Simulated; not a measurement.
**An interface of Li on HfN**

Aim: for HfN, find the bulk's equilibrium cell, relax bulk Li, strain Li to the base's plane, then build the interface, and read its line-up and energy.

Computed with an electronic-structure code (DFT r2SCAN, scalar-relativistic, plane waves, PAW, unless a step's input says otherwise).

## Step 1: Starting point

Symmetry: Fm-3m, No. 225, cubic system. The conventional cell has a = 4.518 Å, b = 4.518 Å, c = 4.518 Å, α = 90.00°, β = 90.00°, γ = 90.00°. Around Hf (site symmetry m-3m) lie 6 N at 2.26 Å. N (site symmetry m-3m) is surrounded by 6 Hf at 2.26 Å.

As a file:

```cif
data_structure
_symmetry_space_group_name_H-M 'Fm-3m'
_symmetry_Int_Tables_number 225
_cell_length_a 4.5180
_cell_length_b 4.5180
_cell_length_c 4.5180
_cell_angle_alpha 90.000
_cell_angle_beta 90.000
_cell_angle_gamma 90.000
_cell_volume 92.22
loop_
_atom_site_label
_atom_site_type_symbol
_atom_site_symmetry_multiplicity
_atom_site_Wyckoff_symbol
_atom_site_fract_x
_atom_site_fract_y
_atom_site_fract_z
_atom_site_occupancy
Hf1 Hf 4 a 0.00000 0.00000 0.00000 1
N1 N 4 b 0.50000 0.00000 0.00000 1
```

Source of the structure: the Crystallography Open Database.

## Step 2: A first look at the start

File input.yaml:

```yaml
crystal:
  lattice:
    - [0.0, 2.259, 2.259]
    - [2.259, 0.0, 2.259]
    - [2.259, 2.259, 0.0]
  atoms:
    - { symbol: Hf, position: [0.0, 0.0, 0.0] }
    - { symbol: "N", position: [0.5, 0.5, 0.5] }
basis:
  ecutwfc: 500
kpoints:
  mp_grid: { grid: [8, 8, 8] }
hamiltonian:
  xc: r2scan
scf:
  occupations: { method: gaussian, width: 0.1 }
output:
  forces: true
  stress: true
  eigenvalues: true
```

Command:

```sh
> dft run input.yaml --threads 4 --pin off --max-ram 10240MiB --backend cpu --events-out ev --progress --plain --runs-dir out
```

What it wrote (excerpt; [...] marks lines left out):

```text
[...]
SCF converged after 8 iterations
Free energy (F): -16121.619033 eV
[...]
E sigma→0 (E₀):  -16121.617153 eV
Entropy (-TS):   -0.003760 eV (-1.880 meV/atom)
Fermi energy:    24.043762 eV
[...]
--- Forces (eV/Å), atoms counted from 1 ---
  atom   1  Hf    -0.00000000    -0.00000000    -0.00000000
  atom   2  N      0.00000000    -0.00000000     0.00000000
[...]
--- Stress (GPa, compression-positive) ---
        1.640699       0.000000      -0.000000
        0.000000       1.640699      -0.000000
       -0.000000      -0.000000       1.640699
  P = ⅓ Tr σ = 1.6407 GPa (16.407 kbar)
--- Band table (eV; the first three rows and the last of 29) ---
  k-point 0: bands = ["-40.7155", "-8.4547", "-8.4547", "-8.4547", "5.3361", "10.8728", "10.8728", "10.8728", "10.9105", "11.0128", "11.0128", "11.0128", "20.7200", "20.7200", "20.7200", "23.6812", "23.6812", "23.6812", "26.0571", "26.0571"]
[...]
```

It took 0.38 s on 4 threads of AMD EPYC 9R45 (Zen 5), shared host; peak memory 0.42 GiB.

From the probe: pressure 1.6 GPa, largest force 0.00 eV/Å, gap on this mesh none (metal). By this gap the next run takes a mesh of 16×16×16.

## Step 3: Full relaxation

input.yaml, as its differences from that of step 2:

```diff
@@ -11,3 +11,3 @@
 kpoints:
-  mp_grid: { grid: [8, 8, 8] }
+  mp_grid: { grid: [16, 16, 16] }
 hamiltonian:
@@ -20 +20,10 @@
   eigenvalues: true
+  write_density: true
+  write_potential: true
+  elf: true
+  volumetric_format: npy
+relax:
+  adjacent_minimum: "off"
+  f_tol: 0.005
+  max_steps: 80
+  cell: { stress_tol: 0.05 }
```

Command:

```sh
> dft run input.yaml --threads 4 --pin off --max-ram 10240MiB --backend cpu --events-out ev --progress --plain --runs-dir out
```

What it wrote:

```text
Warning: RAYON_NUM_THREADS=4 ignored (pool sized by the plan → 4); use --threads N
Engine: dft, x86_64-unknown-linux-gnu
Pseudopotentials: kind: paw
Pseudopotential: Hf, paw, valence charge 26, recommended cutoff 500 eV (meta_gga), Hf.paw
Pseudopotential: N, paw, valence charge 5, recommended cutoff 500 eV (meta_gga), N.paw
Functional definition: r2SCAN
  parameter k0 = 0.174
  parameter k1 = 0.065
  parameter a1 = 4.9479
  exchange = r2scan_x(k0 = k0, k1 = k1, a1 = a1)
  correlation = r2scan_c
Crystal: 2 atoms, lattice volume = 23.056 Å³
Basis set: ecut = 500 eV, 561 PW (Γ), exchange–correlation on 96×96×96 points (64 copies of the dense FFT grid, shifted against one another)
Bands: 20, of which v1, the nominal top of the filled ones, is band 16 counted from 1 (15 counted from 0)
Symmetry: 48 space group operations
Space group: Fm-3m (ITA 225), of the structure as read, at distance tolerance 2.8e-5 Å
k-points: 145 of 4096
Non-local potential: Hf, projectors of the file, l = 0: 3, l = 1: 2, l = 2: 2, l = 3: 3
Non-local potential: N, projectors of the file, l = 0: 2, l = 1: 2, l = 2: 1
PAW form: soft (Blöchl's): semilocal exchange-correlation on the pseudo side does not see the compensation charge
PAW frozen core: Hf, regenerated for the run's functional (the file was generated under x = pbe(κ = 0.804, μ = 0.2195149727645171), c = pbe(β = 0.06672455060314922))
PAW frozen core: N, regenerated for the run's functional (the file was generated under x = pbe(κ = 0.804, μ = 0.2195149727645171), c = pbe(β = 0.06672455060314922))
PAW one-centre angular grid: Hf, 974 points (default); XC on 160 Gauss nodes
PAW one-centre angular grid: N, 302 points (default); XC on 160 Gauss nodes
Initial density: superposition of atomic densities (neutral atoms: chi_scale 0, normalization atom), corrected by the library's trained network
Initial wavefunctions: pseudopotential atomic-orbital guess
Functional: x = r2scan, c = r2scan; τ floored in thin density (d = 2e-4 eV/Å³)
SCF iter   1: F=—  HF=-16121.582074 eV  |F-HF|=—  |Δ(HF+E_count)|=         —  Δρ=1.15e-2  dr2=2.69e-2  dr2_τ=1.40e-1  ethr=1.77e-3  ⟨swp⟩=4.4  Hψ=11427  notcnv=0
preconditioner: auto → Kerker (q_TF=auto, 2.866 Å⁻¹)  [metal: Δε(μ)=0.018 eV  Ē_g=20.017 eV  σ=0.100 eV  W_gap=0.10  n_scr=14 (ndim 8)  ℏωp=41.6 eV  f_vac=0.000  D(μ)=0.57/eV (n_scr^D=0)]
SCF iter   2: F=—  HF=-16121.637199 eV  |F-HF|=—  |Δ(HF+E_count)|=   5.51e-2  Δρ=7.58e-3  dr2=1.49e-2  dr2_τ=8.25e-4  ethr=8.66e-5  ⟨swp⟩=2.0  Hψ=6906  notcnv=0  defer=53
SCF iter   3: F=—  HF=-16121.635333 eV  |F-HF|=—  |Δ(HF+E_count)|=   1.87e-3  Δρ=4.81e-3  dr2=4.23e-3  dr2_τ=3.24e-4  ethr=4.81e-5  ⟨swp⟩=2.5  Hψ=4505  notcnv=0  defer=53
SCF iter   4: F=—  HF=-16121.635491 eV  |F-HF|=—  |Δ(HF+E_count)|=   1.58e-4  Δρ=1.90e-3  dr2=8.08e-4  dr2_τ=3.43e-5  ethr=1.37e-5  ⟨swp⟩=1.2  Hψ=3481  notcnv=0  defer=53
SCF iter   5: F=—  HF=-16121.635545 eV  |F-HF|=—  |Δ(HF+E_count)|=   5.44e-5  Δρ=3.83e-4  dr2=2.94e-5  dr2_τ=1.08e-6  ethr=2.61e-6  ⟨swp⟩=2.0  Hψ=4379  notcnv=0  defer=53
SCF iter   6: F=—  HF=-16121.635570 eV  |F-HF|=—  |Δ(HF+E_count)|=   2.51e-5  Δρ=9.41e-5  dr2=2.29e-6  dr2_τ=3.25e-8  ethr=9.47e-8  ⟨swp⟩=2.0  Hψ=4536  notcnv=0  defer=53
SCF iter   7: F=—  HF=-16121.635573 eV  |F-HF|=—  |Δ(HF+E_count)|=   2.26e-6  Δρ=4.17e-5  dr2=4.31e-7  dr2_τ=2.74e-8  ethr=7.39e-9  ⟨swp⟩=2.0  Hψ=5112  notcnv=0  defer=53
SCF iter   8: F=-16121.635573 eV  HF=-16121.635573 eV  |F-HF|=3.55e-9  |Δ(HF+E_count)|=   2.39e-8  Δρ=5.94e-6  dr2=5.98e-9  dr2_τ=1.95e-9  ethr=3.23e-10  ⟨swp⟩=9.9  Hψ=19733  notcnv=0
the search or the solves at the SCF's close seem to have found levels that the self-consistency loop had missed (the run counts 1). By its estimate they hold under 1e-12 electrons; where the run keeps them, the occupations were computed again with them
SCF 1 converged in 8 iterations: F = -16121.635573 eV  dr2 = 5.98e-9
relax step   1: F+E_penalty+E_count = -16121.63557271 eV  Δ(F+E_penalty+E_count) = +0.000e0 eV  max|allowed force component| = 1.029e-29 eV/Å  Δτ_max = 0.0000 Å  P = +1.393 GPa  Ω = 23.056 Å³  (8 SCF iters, dr2 threshold 1.00e-7 eV, accepted)
Crystal: 2 atoms, lattice volume = 23.231 Å³
Basis set: ecut = 500 eV, 609 PW (Γ), exchange–correlation on 96×96×96 points (64 copies of the dense FFT grid, shifted against one another)
Initial density: handed on by an earlier stage of this run
Initial wavefunctions: those handed on with the density
iter 1 solved again at ethr=2.68e-7 eV; its pass at ethr=3.10e-3 eV (dr2=8.30e-5 eV) is discarded
SCF iter   1: F=—  HF=-16121.634408 eV  |F-HF|=—  |Δ(HF+E_count)|=         —  Δρ=6.37e-4  dr2=7.06e-5  dr2_τ=1.22e-3  ethr=2.68e-7  ⟨swp⟩=2.0  Hψ=14856  notcnv=0
preconditioner: auto → Kerker (q_TF=auto, 2.863 Å⁻¹)  [metal: Δε(μ)=0.009 eV  Ē_g=19.811 eV  σ=0.100 eV  W_gap=0.05  n_scr=14 (ndim 8)  ℏωp=41.5 eV  f_vac=0.000  D(μ)=0.59/eV (n_scr^D=0)]
SCF iter   2: F=—  HF=-16121.635870 eV  |F-HF|=—  |Δ(HF+E_count)|=   1.46e-3  Δρ=5.45e-4  dr2=7.53e-5  dr2_τ=2.11e-6  ethr=2.28e-7  ⟨swp⟩=2.0  Hψ=5166  notcnv=0
SCF iter   3: F=—  HF=-16121.635858 eV  |F-HF|=—  |Δ(HF+E_count)|=   1.18e-5  Δρ=1.84e-4  dr2=6.06e-6  dr2_τ=2.83e-6  ethr=2.28e-7  ⟨swp⟩=2.0  Hψ=4497  notcnv=0
SCF iter   4: F=—  HF=-16121.635862 eV  |F-HF|=—  |Δ(HF+E_count)|=   4.33e-6  Δρ=1.78e-4  dr2=8.59e-6  dr2_τ=5.64e-7  ethr=1.95e-8  ⟨swp⟩=2.0  Hψ=4549  notcnv=0
SCF iter   5: F=—  HF=-16121.635862 eV  |F-HF|=—  |Δ(HF+E_count)|=   2.44e-7  Δρ=5.49e-5  dr2=7.49e-7  dr2_τ=3.94e-8  ethr=1.95e-8  ⟨swp⟩=2.0  Hψ=4561  notcnv=0
SCF iter   6: F=—  HF=-16121.635862 eV  |F-HF|=—  |Δ(HF+E_count)|=   1.12e-7  Δρ=5.82e-5  dr2=9.54e-7  dr2_τ=5.70e-8  ethr=2.42e-9  ⟨swp⟩=2.2  Hψ=4750  notcnv=0
SCF iter   7: F=-16121.635862 eV  HF=-16121.635862 eV  |F-HF|=4.67e-9  |Δ(HF+E_count)|=   1.07e-8  Δρ=1.11e-5  dr2=3.23e-8  dr2_τ=1.03e-9  ethr=6.45e-10  ⟨swp⟩=6.2  Hψ=19138  notcnv=0
SCF 2 converged in 7 iterations: F = -16121.635862 eV  dr2 = 3.23e-8
relax step   2: F+E_penalty+E_count = -16121.63586174 eV  Δ(F+E_penalty+E_count) = -2.890e-4 eV  max|allowed force component| = 4.487e-30 eV/Å  Δτ_max = 0.0000 Å  P = -0.755 GPa  Ω = 23.231 Å³  energy of the carried Pulay correction = -5.211e-5 eV  (7 SCF iters, dr2 threshold 2.00e-7 eV, accepted)
Crystal: 2 atoms, lattice volume = 23.169 Å³
iter 1 solved again at ethr=2.95e-8 eV; its pass at ethr=3.10e-3 eV (dr2=9.16e-6 eV) is discarded
SCF iter   1: F=—  HF=-16121.635845 eV  |F-HF|=—  |Δ(HF+E_count)|=         —  Δρ=2.17e-4  dr2=7.83e-6  dr2_τ=1.50e-4  ethr=2.95e-8  ⟨swp⟩=2.0  Hψ=14813  notcnv=0
preconditioner: auto → Kerker (q_TF=auto, 2.864 Å⁻¹)  [metal: Δε(μ)=0.011 eV  Ē_g=19.818 eV  σ=0.100 eV  W_gap=0.06  n_scr=14 (ndim 8)  ℏωp=41.5 eV  f_vac=0.000  D(μ)=0.58/eV (n_scr^D=0)]
SCF iter   2: F=—  HF=-16121.636029 eV  |F-HF|=—  |Δ(HF+E_count)|=   1.83e-4  Δρ=1.88e-4  dr2=8.78e-6  dr2_τ=2.66e-7  ethr=2.53e-8  ⟨swp⟩=2.0  Hψ=5166  notcnv=0
SCF iter   3: F=—  HF=-16121.636027 eV  |F-HF|=—  |Δ(HF+E_count)|=   1.41e-6  Δρ=6.36e-5  dr2=7.93e-7  dr2_τ=2.86e-7  ethr=2.53e-8  ⟨swp⟩=2.0  Hψ=4478  notcnv=0
SCF iter   4: F=—  HF=-16121.636028 eV  |F-HF|=—  |Δ(HF+E_count)|=   4.81e-7  Δρ=5.86e-5  dr2=9.19e-7  dr2_τ=5.99e-8  ethr=2.56e-9  ⟨swp⟩=2.1  Hψ=4466  notcnv=0
SCF iter   5: F=-16121.636027 eV  HF=-16121.636028 eV  |F-HF|=1.19e-7  |Δ(HF+E_count)|=   2.24e-8  Δρ=1.63e-5  dr2=6.58e-8  dr2_τ=3.19e-9  ethr=6.45e-10  ⟨swp⟩=6.0  Hψ=18997  notcnv=0
SCF 3 converged in 5 iterations: F = -16121.636027 eV  dr2 = 6.58e-8
relax step   3: F+E_penalty+E_count = -16121.63602747 eV  Δ(F+E_penalty+E_count) = -1.657e-4 eV  max|allowed force component| = 3.172e-30 eV/Å  Δτ_max = 0.0000 Å  P = -0.006 GPa  Ω = 23.169 Å³  energy of the carried Pulay correction = -3.375e-5 eV  (5 SCF iters, dr2 threshold 2.00e-7 eV, accepted)
Initial wavefunctions: pseudopotential atomic-orbital guess (no wavefunctions were taken with the density)
iter 1 solved again at ethr=6.72e-9 eV; its pass at ethr=3.10e-3 eV (dr2=2.08e-6 eV) is discarded
SCF iter   1: F=—  HF=-16121.636062 eV  |F-HF|=—  |Δ(HF+E_count)|=         —  Δρ=2.84e-5  dr2=7.49e-8  dr2_τ=9.81e-9  ethr=6.72e-9  ⟨swp⟩=3.1  Hψ=20706  notcnv=0
preconditioner: auto → Kerker (q_TF=auto, 2.864 Å⁻¹)  [metal: Δε(μ)=0.010 eV  Ē_g=19.820 eV  σ=0.100 eV  W_gap=0.06  n_scr=14 (ndim 8)  ℏωp=41.5 eV  f_vac=0.000  D(μ)=0.59/eV (n_scr^D=0)]
SCF iter   2: F=—  HF=-16121.636062 eV  |F-HF|=—  |Δ(HF+E_count)|=   3.20e-7  Δρ=1.47e-5  dr2=1.97e-8  dr2_τ=1.15e-8  ethr=2.42e-10  ⟨swp⟩=2.0  Hψ=5159  notcnv=0
SCF iter   3: F=—  HF=-16121.636063 eV  |F-HF|=—  |Δ(HF+E_count)|=   1.15e-7  Δρ=8.26e-6  dr2=6.19e-9  dr2_τ=2.71e-9  ethr=6.37e-11  ⟨swp⟩=2.0  Hψ=4353  notcnv=0
SCF iter   4: F=—  HF=-16121.636063 eV  |F-HF|=—  |Δ(HF+E_count)|=   4.84e-8  Δρ=2.17e-6  dr2=7.98e-10  dr2_τ=5.69e-11  ethr=2.00e-11  ⟨swp⟩=2.0  Hψ=5046  notcnv=0
SCF iter   5: F=—  HF=-16121.636063 eV  |F-HF|=—  |Δ(HF+E_count)|=  7.68e-10  Δρ=8.04e-7  dr2=6.08e-11  dr2_τ=2.20e-11  ethr=2.57e-12  ⟨swp⟩=2.0  Hψ=4655  notcnv=0
SCF iter   6: F=-16121.636063 eV  HF=-16121.636063 eV  |F-HF|=1.27e-11  |Δ(HF+E_count)|=  5.31e-10  Δρ=1.72e-7  dr2=4.74e-12  dr2_τ=6.78e-13  ethr=1.00e-12  ⟨swp⟩=5.8  Hψ=13227  notcnv=0
SCF 4 converged in 6 iterations: F = -16121.636063 eV  dr2 = 4.74e-12
relax step   4: F+E_penalty+E_count = -16121.63606255 eV  Δ(F+E_penalty+E_count) = -3.508e-5 eV  max|allowed force component| = 4.142e-30 eV/Å  Δτ_max = 0.0000 Å  P = -0.007 GPa  Ω = 23.169 Å³  stress off target by 6.82e-3 GPa  SCF on the basis re-selected at this cell (its energy is not comparable with the rows above)  (6 SCF iters)
basis re-selected at this cell: Δ(F+E_penalty+E_count) = -3.508e-5 eV, ΔP = -0.001 GPa vs the last step (what re-selecting the basis moved, of the pressure what is left beyond the Pulay correction that the steps carried, after the strain that the cell walked since its last selection, with what the two solves' SCF thresholds leave and, on support functions, any second-order correction that the steps lacked; it is no measure of the basis error at this ecutwfc). This SCF's stress stands 6.82e-3 GPa from its target on what of the cell is left free (relax.cell.stress_tol is 5.00e-2 GPa) and its largest allowed force component is 4.14e-30 eV/Å (relax.f_tol is 5.00e-3 eV/Å): within both
SCF converged after 6 iterations
Free energy (F): -16121.636063 eV
Harris-Foulkes:  -16121.636063 eV  (|F-HF|=1.27e-11)
Internal energy: -16121.633136 eV  (E = F + TS)
E sigma→0 (E₀):  -16121.634599 eV
Entropy (-TS):   -0.002926 eV (-1.463 meV/atom)
Fermi energy:    23.924924 eV
--- Per-component energies (eV) ---
  E_band       = 159.258174
  E_kinetic    = 557.974353
  E_local      = -4736.887353  (includes V_loc(G=0)·N_el)
  E_nonlocal   = -1203.305956
  E_hartree    = 2250.043345
  E_xc         = -344.759715
  E_vxc        = -380.120885  (∫ρ·V_xc dr)
  E_paw        = -7080.821236  (= ΣΔE_a)
  E_vpaw       = 1402.310861  (= ΣTr[D̂ρ^β])
  E_aug_tail   = 0.000016  (compensation charges beyond the density's cutoff)
  E_vtau       = 19.200612  (kinetic-family band-sum trace: ∫τ·v_τ [+ j·A + Jᵃ·Aᵃ] dr)
  E_ewald      = -5564.168546
  E_core_change = 0.291957  (= ΣΔE_core)
  E_smearing   = -0.002926  (= −TS)
  E_closure    = -0.000000  (closes the sum)
  Σ components = -16121.636063   (vs F -16121.636063, Δ=0.00e0)
--- Forces (eV/Å), atoms counted from 1 ---
  atom   1  Hf    -0.00000000    -0.00000000    -0.00000000
  atom   2  N      0.00000000    -0.00000000    -0.00000000
  max |Σ_I F_I| component: 7.00e-30 eV/Å
--- Stress (GPa, compression-positive) ---
       -0.006820      -0.000000      -0.000000
       -0.000000      -0.006820      -0.000000
       -0.000000      -0.000000      -0.006820
  P = ⅓ Tr σ = -0.0068 GPa (-0.068 kbar)
--- Band table (eV; the first three rows and the last of 145) ---
  k-point 0: bands = ["-40.8384", "-8.5811", "-8.5811", "-8.5811", "5.2396", "10.7479", "10.7479", "10.7479", "10.7852", "10.8858", "10.8858", "10.8858", "20.5956", "20.5956", "20.5956", "23.5641", "23.5641", "23.5641", "25.8998", "25.9307"]
  k-point 1: bands = ["-40.8360", "-8.6213", "-8.5842", "-8.5842", "5.3272", "10.7490", "10.7514", "10.7514", "10.7872", "10.8830", "10.8830", "10.8859", "20.1951", "20.3580", "20.3580", "23.6781", "23.7009", "23.7009", "26.1934", "26.2377"]
  k-point 2: bands = ["-40.8293", "-8.7339", "-8.5931", "-8.5931", "5.5780", "10.7532", "10.7616", "10.7616", "10.7930", "10.8752", "10.8752", "10.8862", "19.2808", "19.7991", "19.7991", "23.8857", "24.0631", "24.0631", "26.9479", "27.0419"]
  k-point 144: bands = ["-40.7558", "-9.1263", "-9.1263", "-8.9252", "6.8446", "10.8032", "10.8160", "10.8160", "10.8402", "10.8402", "10.8623", "10.9007", "17.3686", "18.0041", "18.0041", "25.0585", "25.0585", "29.4364", "29.5027", "30.2899"]
--- Relaxed structure (3 steps of the walk, 3 accepted, 1 SCFs on fresh bases) ---
  F+E_penalty+E_count = -16121.63606255 eV   max|allowed force component| = 4.142e-30 eV/Å   (the final SCF, on the basis selected at the relaxed cell)
  cell:  # Å, volume = 23.1692 Å³
    - [-2.068004508663483e-33, 2.262698880713717, 2.262698880713717]
    - [2.262698880713717, -6.347320864415638e-34, 2.262698880713717]
    - [2.262698880713717, 2.262698880713717, -1.4416320169633888e-33]
  atoms:
    - { symbol: Hf, position: [-3.607832742632851e-37, 3.6078327426329145e-37, 3.607832742626793e-37] }
    - { symbol: N, position: [0.5, 0.5, 0.5] }
```

Wall time 3 s (4 threads of AMD EPYC 9R45 (Zen 5), shared host); peak memory 0.53 GiB.

Relaxation path:

```csv
step,E - E(step 1) (eV/cell),largest force component (eV/Å),pressure (GPa),volume (Å³)
1,0.0000,0.0000,1.39,23.06
2,-0.0003,0.0000,-0.75,23.23
3,-0.0005,0.0000,-0.01,23.17
4,-0.0005,0.0000,-0.01,23.17
```

Step 1 is the start. Step 4 repeats the geometry before it on a plane-wave basis chosen anew for that cell, so its energy need not be comparable with the rows above.

Lengths and angles in the start's conventional setting:

|  | before | after | change |
| --- | --- | --- | --- |
| a (Å) | 4.518 | 4.525 | +0.2 % |
| b (Å) | 4.518 | 4.525 | +0.2 % |
| c (Å) | 4.518 | 4.525 | +0.2 % |
| volume (Å³/atom) | 11.53 | 11.58 | +0.5 % |
| shortest distance (Å) | 2.259 | 2.263 | +0.2 % |
| space group (0.01 Å) | Fm-3m | Fm-3m | same |

Forces and stress were held to the start's 48 operations: a distortion of lower symmetry was not tested.

The maps below are laid out on this run's own conventional cell (a, b, c = 4.525, 4.525, 4.525 Å).

Density in a lattice plane of the grid's cell (edges 4.53 and 4.53 Å, at 0.000 of the third edge), which holds Hf and N.

Ten even steps from '0' (0.19 e/Å³) to '9' (35.47 e/Å³):
```
764200000000000000000246
432100000000000000000123
110000000000000000000001
000000000000000000000000
000000000000000000000000
000000000000000000000000
000000000001110000000000
000000000123432100000000
000000000246764200000000
000000000258985200000000
000000000246764200000000
000000000123432100000000
000000000001110000000000
000000000000000000000000
000000000000000000000000
000000000000000000000000
110000000000000000000001
432100000000000000000123
764200000000000000000246
985200000000000000000258
```
Columns run along the first of these edges and rows up along the second, over one cell in 24 and 20 even steps from the bottom left corner. Atoms in the plane (fractional): Hf at (0.00, 0.00), Hf at (0.50, 0.50), N at (0.00, 0.50), N at (0.50, 0.00).

ELF in the same plane.

Ten even steps from '0' (0.00) to '9' (0.84):
```
999963258984248985236999
999842248998889984224799
877521246899999864212577
433211134556665543111233
222211111222222211111222
665543111233433211134556
999864212577877521246899
889984224899999742248998
248985236999999963258984
026985236999899963258962
248985236999999963258984
889984224799999842248998
999864212577877521246899
665543111233433211134556
222211111222222211111222
433211134556665543111233
877521246899999864212577
999742248998889984224899
999963258984248985236999
899963258962026985236999
```
Columns run along the first of these edges and rows up along the second, over one cell in 24 and 20 even steps from the bottom left corner. Atoms in the plane (fractional): Hf at (0.00, 0.00), Hf at (0.50, 0.50), N at (0.00, 0.50), N at (0.50, 0.00).

Both are smooth fields of the valence electrons: close to the nuclei they are not physical.

Maxima of ELF outside the ion cores: 0.81 in the shell around N, 0.7 Å from N.

## Step 4: A further run, with the input changed

File input.yaml:

```yaml
crystal:
  lattice:
    - [0.0, 2.2626988807, 2.2626988807]
    - [2.2626988807, 0.0, 2.2626988807]
    - [2.2626988807, 2.2626988807, 0.0]
  atoms:
    - { symbol: Hf, position: [0.0, 0.0, 0.0] }
    - { symbol: "N", position: [0.5, 0.5, 0.5] }
basis:
  ecutwfc: 500
kpoints:
  mp_grid: { grid: [16, 16, 16] }
hamiltonian:
  xc: r2scan
scf:
  occupations: { method: gaussian, width: 0.1 }
  mixing: { algorithm: anderson, beta: 0.001, ndim: 1 }
  max_iter: 100
output:
  forces: true
  eigenvalues: true
  stress: true
```

Command:

```sh
> dft run input.yaml --threads 4 --pin off --max-ram 10240MiB --backend cpu --events-out ev --progress --plain --runs-dir out
```

What it wrote (excerpt; [...] marks lines left out):

```text
Warning: RAYON_NUM_THREADS=4 ignored (pool sized by the plan → 4); use --threads N
[...]
[... 4 set-up lines as earlier in the session ...]
[...]
Crystal: 2 atoms, lattice volume = 23.169 Å³
[...]
--- Stress (GPa, compression-positive) ---
       -0.006381      -0.000000       0.000000
        0.000000      -0.006381      -0.000000
        0.000000       0.000000      -0.006381
  P = ⅓ Tr σ = -0.0064 GPa (-0.064 kbar)
--- Band table (eV; the first three rows and the last of 145) ---
  k-point 0: bands = ["-40.8386", "-8.5813", "-8.5813", "-8.5813", "5.2396", "10.7475", "10.7475", "10.7475", "10.7848", "10.8854", "10.8854", "10.8854", "20.5956", "20.5956", "20.5956", "23.5640", "23.5640", "23.5640", "25.8997", "25.9306"]
[...]
```

Run time: 4 s. Hardware: 4 threads of AMD EPYC 9R45 (Zen 5), shared host; peak memory 0.64 GiB.

## Step 5: Can this result be trusted?

This run ends as converged. Convergence says nothing about whether the input makes sense.

The suspect setting: scf.mixing.algorithm is anderson; scf.mixing.beta is 0.001; scf.mixing.ndim is 1. The risk: mixing too weak. The residual crept for many cycles and then fell at once, which so weak a step can't do by itself: the program changed its mixing. Several mixing settings were changed at once, so this run can't tell how much each is to blame.

The way back: delete scf.mixing.algorithm, scf.mixing.beta and scf.mixing.ndim (the default then holds).

| run | ending | energy change | pressure (GPa) | gap (eV) | force (eV/Å) | cycles | time |
| --- | --- | --- | --- | --- | --- | --- | --- |
| step 3 | converged | 0 | 0.0 | 0.00 | 0.00 | - | 3 s |
| altered | converged | 0.0 meV/atom | 0.0 | 0.00 | 0.00 | 36 | 4 s |

The changed mixing doesn't alter the result here (within 0.5 meV/atom).

## Step 6: The film's bulk: Li

The structure is cubic, space group Fm-3m (No. 225). Conventional cell: a = 4.404 Å, b = 4.404 Å, c = 4.404 Å, α = 90.00°, β = 90.00°, γ = 90.00°. Li (site symmetry m-3m) has 12 Li at 3.11 Å as nearest neighbours.

(Part 1 of 3 ends here.)
